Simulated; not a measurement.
# Al6N7 zinc blende off sphere (Al6N7H20+): single points with varied inputs, part 2 of 2

Gaussian basis; the settings change from run to run.

## (5) wB97M-V/6-31G

Set apart from the defaults: atoms shaken by 0.15 Å.

in.yaml

```yaml
crystal:
  periodic: [false, false, false]
  atoms:
    - {symbol: N, position_ang: [0.318720, -2.540550, 0.419352]}
    - {symbol: N, position_ang: [-2.196995, 2.414320, -1.110843]}
    - {symbol: N, position_ang: [0.954721, -0.405625, -1.864723]}
    - {symbol: N, position_ang: [-1.312316, -0.912287, 0.206629]}
    - {symbol: N, position_ang: [0.488924, -0.346317, 2.543586]}
    - {symbol: N, position_ang: [0.658340, 1.413996, 0.387290]}
    - {symbol: N, position_ang: [2.853473, -0.553586, 0.566293]}
    - {symbol: Al, position_ang: [-2.799294, 0.493852, -1.052677]}
    - {symbol: Al, position_ang: [-0.911611, -1.566652, -1.116418]}
    - {symbol: Al, position_ang: [1.747008, -1.610492, 1.691934]}
    - {symbol: Al, position_ang: [-0.424361, 2.566508, -0.951914]}
    - {symbol: Al, position_ang: [2.136150, 0.504582, -0.677365]}
    - {symbol: Al, position_ang: [-0.660611, 0.484761, 1.499864]}
    - {symbol: H, position_ang: [0.912820, -3.490043, -0.186438]}
    - {symbol: H, position_ang: [-0.085723, -3.243608, 1.260208]}
    - {symbol: H, position_ang: [-2.630985, 2.609382, -0.171267]}
    - {symbol: H, position_ang: [-2.434245, 2.858980, -1.842107]}
    - {symbol: H, position_ang: [1.007323, -1.312822, -2.235364]}
    - {symbol: H, position_ang: [0.034185, 0.009342, -2.650584]}
    - {symbol: H, position_ang: [-2.261663, -1.105493, 0.870875]}
    - {symbol: H, position_ang: [-0.293842, -1.088171, 3.420367]}
    - {symbol: H, position_ang: [1.107273, 0.030052, 3.164010]}
    - {symbol: H, position_ang: [1.366330, 2.193342, 1.026702]}
    - {symbol: H, position_ang: [3.804172, -1.125913, -0.233077]}
    - {symbol: H, position_ang: [3.429072, 0.054724, 1.141315]}
    - {symbol: H, position_ang: [-2.034466, -0.263654, -2.309897]}
    - {symbol: H, position_ang: [-4.622261, -0.053456, -0.656888]}
    - {symbol: H, position_ang: [-1.472943, -2.676295, -1.461822]}
    - {symbol: H, position_ang: [2.907197, -2.673426, 2.525860]}
    - {symbol: H, position_ang: [0.088094, 2.200884, -2.178964]}
    - {symbol: H, position_ang: [-0.118664, 4.666661, -0.654260]}
    - {symbol: H, position_ang: [3.018238, 1.358527, -1.692391]}
    - {symbol: H, position_ang: [-1.469592, 1.628009, 2.324793]}
basis:
  gaussian: {orbitals: 6-31G}
total_charge: 1
hamiltonian: {xc: {name: wB97M-V}}
output: {forces: true}
```

Started as:

```
$ dft run in.yaml --threads 2 --pin off --events-out ev --progress --plain --max-ram 22528MiB --backend cuda --devices 0, --max-vram 18GiB
```

Output:

```text
Functional definition: wB97M-V
  name "wB97M-V"
  cite "Mardirossian & Head-Gordon, J. Chem. Phys. 144, 214110 (2016) doi:10.1063/1.4952647"
  cite "Becke, J. Chem. Phys. 107, 8554 (1997) doi:10.1063/1.475007"
  cite "Vydrov & Van Voorhis, J. Chem. Phys. 133, 244103 (2010) doi:10.1063/1.3521275"
  # Of w^i u^j: cxij and so on, Table III.
  parameter omega = 0.3/bohr
  parameter cx = 0.15
  parameter cx01 = 1.007
  parameter cx10 = 0.259
  parameter css00 = 0.443
  parameter css04 = -1.437
  parameter css10 = -4.535
  parameter css20 = -3.390
  parameter css43 = 4.278
  parameter cos00 = 1.000
  parameter cos10 = 1.358
  parameter cos20 = 2.924
  parameter cos21 = -8.812
  parameter cos60 = -1.390
  parameter cos61 = 9.142
  parameter b = 6.0
  parameter c = 0.01
  gx(w, u) = 1 - cx + cx01*u + cx10*w
  gss(w, u) = css00 + css04*u^4 + css10*w + css20*w^2 + css43*w^4*u^3
  gos(w, u) = cos00 + cos10*w + (cos20 + cos21*u)*w^2 + (cos60 + cos61*u)*w^6
  exchange = spin_sum(e_x_unif_sr(omega)*gx(b97_w, b97_u_x)) + cx*exact_x_sr(omega) + exact_x_lr(omega)
  correlation = spin_sum(e_c_pw_mod_same_spin*gss(b97_w, b97_u_same))
      + integral(e_c_pw_mod_opposite_spin*gos(b97_w_opposite, b97_u_opposite)) + vv10(b, c)
2395 factors; integrals over basis functions are off by at most 1.9e-4 eV
940 factors; integrals over basis functions are off by at most 5.2e-6 eV
mean field evaluation 1: about -50278.1845 eV, gradient 1.3e2 eV
mean field evaluation 2: about -50242.0595 eV, gradient 1.8e2 eV
mean field evaluation 4: about -50315.5751 eV, gradient 1.3e1 eV
mean field evaluation 8: about -50316.1923 eV, gradient 1.1e0 eV
mean field evaluation 16: about -50316.1960 eV, gradient 1.4e-3 eV
mean field -50316.19602397 eV, -1849.0860983382 hartree, gradient 4.8e-5 eV, S^2 0.000000; 0 other end points of the search recorded, 0 dependent functions left out
the calculation of the forces begins
reference -50316.19613665 eV, -1849.0861024790 hartree; 73, 73 occupied and 108, 108 virtual orbitals, 2395 factors
Total energy: -50316.19613665 eV, -1849.0861024790 hartree
Atom 0 at     0.318720    -2.540550     0.419352 Å, force     3.912580    -5.998582     0.934710 eV/Å
Atom 1 at    -2.196995     2.414320    -1.110843 Å, force    -0.662012    -7.526785     9.792238 eV/Å
Atom 2 at     0.954721    -0.405625    -1.864723 Å, force    -6.996445     0.280008    -1.917481 eV/Å
Atom 3 at    -1.312316    -0.912287     0.206629 Å, force   -10.219761    10.675441    14.135490 eV/Å
Atom 4 at     0.488924    -0.346317     2.543586 Å, force    -2.368766    -7.190405     3.327539 eV/Å
Atom 5 at     0.658340     1.413996     0.387290 Å, force     2.440502     2.856359     1.101121 eV/Å
Atom 6 at     2.853473    -0.553586     0.566293 Å, force     4.815779    -2.790334    -2.118908 eV/Å
Atom 7 at    -2.799294     0.493852    -1.052677 Å, force    -1.556769    -1.207912     0.015329 eV/Å
Atom 8 at    -0.911611    -1.566652    -1.116418 Å, force     8.354394    -0.173961    -6.014139 eV/Å
Atom 9 at     1.747008    -1.610492     1.691934 Å, force    -0.464788    -2.970136    -1.167752 eV/Å
Atom 10 at    -0.424361     2.566508    -0.951914 Å, force     3.980514     4.270891     4.234471 eV/Å
Atom 11 at     2.136150     0.504582    -0.677365 Å, force    -3.830472     3.016150    -2.691339 eV/Å
Atom 12 at    -0.660611     0.484761     1.499864 Å, force    -0.060062     1.654029    -3.162412 eV/Å
Atom 13 at     0.912820    -3.490043    -0.186438 Å, force    -1.616611     3.265256     2.134870 eV/Å
Atom 14 at    -0.085723    -3.243608     1.260208 Å, force     0.287672     2.174551    -2.804175 eV/Å
Atom 15 at    -2.630985     2.609382    -0.171267 Å, force    -0.139290     1.450494    -1.603300 eV/Å
Atom 16 at    -2.434245     2.858980    -1.842107 Å, force    -3.253650     4.959525    -6.924765 eV/Å
Atom 17 at     1.007323    -1.312822    -2.235364 Å, force     1.932383    -2.034516    -1.343983 eV/Å
Atom 18 at     0.034185     0.009342    -2.650584 Å, force     4.391052    -0.308533     2.783295 eV/Å
Atom 19 at    -2.261663    -1.105493     0.870875 Å, force     3.074478    -0.454085    -2.372814 eV/Å
Atom 20 at    -0.293842    -1.088171     3.420367 Å, force     3.060664     2.578436    -3.179695 eV/Å
Atom 21 at     1.107273     0.030052     3.164010 Å, force     1.806471     2.536657     2.843845 eV/Å
Atom 22 at     1.366330     2.193342     1.026702 Å, force    -3.139957    -2.424422    -2.045708 eV/Å
Atom 23 at     3.804172    -1.125913    -0.233077 Å, force    -3.544385     1.601396     3.575549 eV/Å
Atom 24 at     3.429072     0.054724     1.141315 Å, force     0.764039     0.084164     0.459292 eV/Å
Atom 25 at    -2.034466    -0.263654    -2.309897 Å, force    -0.031636     0.026805    -0.009915 eV/Å
Atom 26 at    -4.622261    -0.053456    -0.656888 Å, force     2.521934     0.915729    -0.395320 eV/Å
Atom 27 at    -1.472943    -2.676295    -1.461822 Å, force    -2.996959    -6.097400    -3.137629 eV/Å
Atom 28 at     2.907197    -2.673426     2.525860 Å, force    -1.471641     1.157745    -0.478420 eV/Å
Atom 29 at     0.088094     2.200884    -2.178964 Å, force     1.510421    -1.290460    -4.055003 eV/Å
Atom 30 at    -0.118664     4.666661    -0.654260 Å, force    -0.423518    -2.540833    -0.069900 eV/Å
Atom 31 at     3.018238     1.358527    -1.692391 Å, force     0.423257     0.042170     0.547388 eV/Å
Atom 32 at    -1.469592     1.628009     2.324793 Å, force    -0.499417    -0.537439    -0.392478 eV/Å
Dipole moment:     0.145087    -1.200748     0.911183 e Å
```

It took 7 s on 1 × H100 (card shared with other runs) with 2 threads of AMD EPYC 7R13, shared host; peak host memory 1.2 GiB.

Largest force 20.450 eV/Å.

## (6) All runs side by side

```
              level  charge  multiplicity  geometry  functions  energy (eV)   time
  r2SCANh/6-31++G**       1             1   relaxed        391   -50336.396    7 s
        SPW92/6-31G       1             1    shaken        181   -50074.777  3.6 s
CAM-B3LYP/def2-TZVP       1             3   relaxed        559   -50343.494   14 s
      wB97M-V/6-31G       1             1    shaken        181   -50316.196    7 s
```

## (7) Results

The summary covers parts 1 to 2.

| quantity | value |
| --- | --- |
| runs | 4 |
| quickest | SPW92/6-31G, 3.6 s |
| slowest | CAM-B3LYP/def2-TZVP, 14 s |

What this shows: The runs differ in state or geometry as well as level, so their energies can't be set against each other. Run time spans a factor of 4, from SPW92/6-31G to CAM-B3LYP/def2-TZVP. The jobs differ in tasks and options as well as level.
